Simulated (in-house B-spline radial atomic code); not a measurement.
# Ac⁸⁰⁺: excited configurations

Wanted: excitation energies of Ac⁸⁰⁺ as differences of total energies (ΔSCF).

Program: in-house B-spline radial atomic code version 1. Level of theory: Dirac-Hartree-Fock, average of configuration, Fermi nucleus, basis-set limit. These are calculated values, not measurements, unless marked.

### 1 The system

* element: actinium (Z = 89)
* charge: +80
* electrons: 9
* configuration: [He] 2s2 2p5
* Hamiltonian: Dirac-Coulomb
* nucleus: Fermi, rms radius 5.670 fm

The outer shells:

[He] 2s2 2p5
```
[He] core
2s [↑↓]
2p [↑↓][↑↓][↑ ]
```

The boxes draw the filling by Hund's rule, which heavy ions in jj coupling don't follow; these runs average over all states of the configuration.

The run's settings:

```ini
Z = 89
electrons = 9.0
configuration = [He] 2s2 2p5
hamiltonian = dirac
method = hf
spin_polarised = False
nucleus = fermi
rms_radius = 5.669742287528599
mass_number = 227
atomic_mass = 227.027750594
speed_of_light = 137.035999084
```

This reference run was done before. Its total energy is -15910.865515 hartree, and its levels are (the highest eight at most):

```tsv
orbital	occupation	energy (eV)	<r> (bohr)
1s1/2	2	-116179.7	0.01431
2s1/2	2	-27932.7	0.05835
2p1/2	1.66667	-27353.6	0.04737
2p3/2	3.33333	-23957.8	0.05666
```

### 2 Configuration [He] 2s2 2p4 4p1

The settings differ from step 1 so:

```diff
@@ -2,3 +2,3 @@
 electrons = 9.0
-configuration = [He] 2s2 2p5
+configuration = [He] 2s2 2p4 4p1
 hamiltonian = dirac
```

Main fields of the result record, rounded:

```text
{
  "status": "converged",
  "scf [iteration, energy, orbital gradient]": [
    [1, -15189.6115591, 10.5],
    [2, -15209.0668122, 0.138],
    [3, -15209.0716167, 0.0678],
    [4, -15209.0727746, 0.0332],
    [5, -15209.0731421, 0.000683],
    [6, -15209.0731422, 2.08e-06],
    [7, -15209.0731422, 1.17e-08]
  ],
  "energy [hartree]": {"total": -15209.0731422, "kinetic": 19430.5248791, "nuclear": -35249.7023243, "coulomb": 740.404784451, "exact_exchange": -130.300481481},
  "breit [hartree]": {"gaunt": 21.9046, "retardation": -1.657754, "frequency_dependence": -0.4618591},
  "qed [hartree]": {"self_energy": 27.42229, "uehling": -6.669202, "wichmann_kroll": 0.3407893},
  "recoil [hartree]": 0.0289087,
  "total_with_corrections [hartree]": -15168.1653709,
  "orbitals [hartree, bohr; first row names the columns]": [
    ["name", "occ", "eps", "<r>"],
    ["1s1/2", 2.0, -4286.4702, 0.014301],
    ["2s1/2", 2.0, -1036.1539, 0.058149],
    ["2p1/2", 1.3333, -1017.2923, 0.047151],
    ["2p3/2", 2.6667, -891.453, 0.056359],
    ["4p1/2", 0.33333, -229.78047, 0.25069],
    ["4p3/2", 0.66667, -215.29395, 0.2687]
  ],
  "sum_r [bohr^k]": {"-1": 396.17, "1": 0.6207525, "2": 0.1014356},
  "energy_minus_base [hartree]": 701.792373,
  "energy_minus_base_with_corrections [hartree]": 699.916989
}
```

Wall time 0.33 s (1 thread, shared host).

energy_minus_base is the energy less that of the reference run.

### 3 Run with [He] 2s1 2p5 5p1

The settings differ from step 2 so:

```diff
@@ -2,3 +2,3 @@
 electrons = 9.0
-configuration = [He] 2s2 2p4 4p1
+configuration = [He] 2s1 2p5 5p1
 hamiltonian = dirac
```

Result record:

```text
{
  "status": "converged",
  "scf [iteration, energy, orbital gradient]": [
    [1, -15002.8580006, 15.6],
    [2, -15023.6369134, 0.311],
    [3, -15023.644461, 0.152],
    [4, -15023.6462663, 0.0744],
    [5, -15023.6468335, 0.00161],
    [6, -15023.6468337, 2.84e-06],
    [7, -15023.6468337, 1.15e-08]
  ],
  "energy [hartree]": {"total": -15023.6468338, "kinetic": 18991.0168075, "nuclear": -34619.8200464, "coulomb": 729.616324086, "exact_exchange": -124.459919008},
  "breit [hartree]": {"gaunt": 22.27365, "retardation": -1.796379, "frequency_dependence": -0.5965567},
  "qed [hartree]": {"self_energy": 25.74493, "uehling": -6.238234, "wichmann_kroll": 0.3200056},
  "recoil [hartree]": 0.02677828,
  "total_with_corrections [hartree]": -14983.912641,
  "orbitals [hartree, bohr; first row names the columns]": [
    ["name", "occ", "eps", "<r>"],
    ["1s1/2", 2.0, -4286.878, 0.014308],
    ["2s1/2", 1.0, -1038.7856, 0.05813],
    ["2p1/2", 1.6667, -1017.3924, 0.047163],
    ["2p3/2", 3.3333, -891.3307, 0.056402],
    ["5p1/2", 0.33333, -144.05085, 0.40796],
    ["5p3/2", 0.66667, -136.7633, 0.43057]
  ],
  "sum_r [bohr^k]": {"-1": 389.0852, "1": 0.7763898, "2": 0.2244186},
  "energy_minus_base [hartree]": 887.218681,
  "energy_minus_base_with_corrections [hartree]": 884.169719
}
```

It took 0.31 s on 1 thread, shared host.

### 4 Run with [He] 2s1 2p5 4p1

The settings differ from step 3 so:

```diff
@@ -2,3 +2,3 @@
 electrons = 9.0
-configuration = [He] 2s1 2p5 5p1
+configuration = [He] 2s1 2p5 4p1
 hamiltonian = dirac
```

Result record:

```text
{
  "status": "converged",
  "scf [iteration, energy, orbital gradient]": [
    [1, -15083.8109531, 15.6],
    [2, -15104.5292917, 0.312],
    [3, -15104.5381132, 0.152],
    [4, -15104.5402149, 0.0743],
    [5, -15104.5408716, 0.00175],
    [6, -15104.540872, 2.06e-06],
    [7, -15104.540872, 9.27e-09]
  ],
  "energy [hartree]": {"total": -15104.540872, "kinetic": 19084.0008287, "nuclear": -34807.9467133, "coulomb": 744.147241831, "exact_exchange": -124.742229211},
  "breit [hartree]": {"gaunt": 22.39291, "retardation": -1.818073, "frequency_dependence": -0.6021372},
  "qed [hartree]": {"self_energy": 25.76099, "uehling": -6.239494, "wichmann_kroll": 0.3200914},
  "recoil [hartree]": 0.02686528,
  "total_with_corrections [hartree]": -15064.6997238,
  "orbitals [hartree, bohr; first row names the columns]": [
    ["name", "occ", "eps", "<r>"],
    ["1s1/2", 2.0, -4284.8611, 0.014309],
    ["2s1/2", 1.0, -1037.097, 0.058141],
    ["2p1/2", 1.6667, -1015.6492, 0.047171],
    ["2p3/2", 3.3333, -889.64428, 0.056412],
    ["4p1/2", 0.33333, -229.74845, 0.25073],
    ["4p3/2", 0.66667, -215.25625, 0.26874]
  ],
  "sum_r [bohr^k]": {"-1": 391.199, "1": 0.6161555, "2": 0.1009298},
  "energy_minus_base [hartree]": 806.324643,
  "energy_minus_base_with_corrections [hartree]": 803.382636
}
```

It took 0.29 s on 1 thread, shared host.

### 5 Run with [He] 2s2 2p4 6g1

The settings differ from step 4 so:

```diff
@@ -2,3 +2,3 @@
 electrons = 9.0
-configuration = [He] 2s1 2p5 4p1
+configuration = [He] 2s2 2p4 6g1
 hamiltonian = dirac
```

Result record:

```text
{
  "status": "converged",
  "scf [iteration, energy, orbital gradient]": [
    [1, -15061.0149443, 10.5],
    [2, -15080.5939259, 0.138],
    [3, -15080.5988782, 0.0679],
    [4, -15080.6000717, 0.0333],
    [5, -15080.6004505, 0.000704],
    [6, -15080.6004506, 2.74e-06],
    [7, -15080.6004506, 1.32e-08]
  ],
  "energy [hartree]": {"total": -15080.6004506, "kinetic": 19277.3509474, "nuclear": -34946.0628983, "coulomb": 717.917275948, "exact_exchange": -129.805775755},
  "breit [hartree]": {"gaunt": 21.65917, "retardation": -1.612071, "frequency_dependence": -0.4500854},
  "qed [hartree]": {"self_energy": 27.39096, "uehling": -6.666896, "wichmann_kroll": 0.3406264},
  "recoil [hartree]": 0.02885769,
  "total_with_corrections [hartree]": -15039.9098847,
  "orbitals [hartree, bohr; first row names the columns]": [
    ["name", "occ", "eps", "<r>"],
    ["1s1/2", 2.0, -4289.689, 0.0143],
    ["2s1/2", 2.0, -1038.7225, 0.058129],
    ["2p1/2", 1.3333, -1019.9721, 0.047137],
    ["2p3/2", 2.6667, -894.02014, 0.05634],
    ["6g7/2", 0.44444, -91.799668, 0.53716],
    ["6g9/2", 0.55556, -91.529317, 0.53938]
  ],
  "sum_r [bohr^k]": {"-1": 392.7583, "1": 0.8963399, "2": 0.3491717},
  "energy_minus_base [hartree]": 830.265064,
  "energy_minus_base_with_corrections [hartree]": 828.172475
}
```

Run time: 0.4 s. Hardware: 1 thread, shared host.

### 6 [He] 2s1 2p5 5g1

The settings differ from step 5 so:

```diff
@@ -2,3 +2,3 @@
 electrons = 9.0
-configuration = [He] 2s2 2p4 6g1
+configuration = [He] 2s1 2p5 5g1
 hamiltonian = dirac
```

Result record:

```text
{
  "status": "converged",
  "scf [iteration, energy, orbital gradient]": [
    [1, -14995.4842626, 15.6],
    [2, -15016.3371454, 0.311],
    [3, -15016.3444258, 0.152],
    [4, -15016.3461689, 0.0745],
    [5, -15016.3467173, 0.00159],
    [6, -15016.3467175, 2.93e-06],
    [7, -15016.3467175, 1.11e-08]
  ],
  "energy [hartree]": {"total": -15016.3467175, "kinetic": 18971.2526862, "nuclear": -34592.9698097, "coulomb": 729.582123225, "exact_exchange": -124.211717219},
  "breit [hartree]": {"gaunt": 22.15648, "retardation": -1.774322, "frequency_dependence": -0.5910824},
  "qed [hartree]": {"self_energy": 25.72856, "uehling": -6.236901, "wichmann_kroll": 0.319915},
  "recoil [hartree]": 0.02686453,
  "total_with_corrections [hartree]": -14976.7171969,
  "orbitals [hartree, bohr; first row names the columns]": [
    ["name", "occ", "eps", "<r>"],
    ["1s1/2", 2.0, -4287.0801, 0.014308],
    ["2s1/2", 1.0, -1038.6671, 0.058121],
    ["2p1/2", 1.6667, -1017.3297, 0.047155],
    ["2p3/2", 3.3333, -891.2122, 0.056391],
    ["5g7/2", 0.44444, -132.15104, 0.3353],
    ["5g9/2", 0.55556, -131.68516, 0.33732]
  ],
  "sum_r [bohr^k]": {"-1": 388.7835, "1": 0.6897232, "2": 0.1457204},
  "energy_minus_base [hartree]": 894.518797,
  "energy_minus_base_with_corrections [hartree]": 891.365163
}
```

Wall time 0.4 s (1 thread, shared host).

### 7 All configurations in order

| net move | configuration | energy above the reference (eV) | with Breit, QED, recoil (eV) | largest <r> (bohr) |
| --- | --- | --- | --- | --- |
| 2p → 4p | [He] 2s2 2p4 4p1 | 19096.7 | 19045.7 | 0.269 |
| 2s → 4p | [He] 2s1 2p5 4p1 | 21941.2 | 21861.2 | 0.269 |
| 2p → 6g | [He] 2s2 2p4 6g1 | 22592.7 | 22535.7 | 0.539 |
| 2s → 5p | [He] 2s1 2p5 5p1 | 24142.5 | 24059.5 | 0.431 |
| 2s → 5g | [He] 2s1 2p5 5g1 | 24341.1 | 24255.3 | 0.337 |

Quantum defects of the promoted electron, δ = n − ζ/√(−2ε) with ζ = 81 and ε its orbital energy in hartree:

| promotion | δ |
| --- | --- |
| 2p → 4p | 0.140 |
| 2s → 4p | 0.139 |
| 2p → 6g | 0.017 |
| 2s → 5p | 0.145 |
| 2s → 5g | 0.013 |

The lowest of them is 2p → 4p at 19096.7 eV and the highest 2s → 5g at 24341.1 eV. Of those tabulated, the defect is largest for 5p (0.15) and least for 5g (0.01); at this charge much of the defect is relativistic. Two partly filled shells share a symmetry and can mix in the average, which may lower the energy, for: 2p → 4p; 2s → 4p; 2s → 5p. These are averages over configurations, without correlation, not spectroscopic levels.
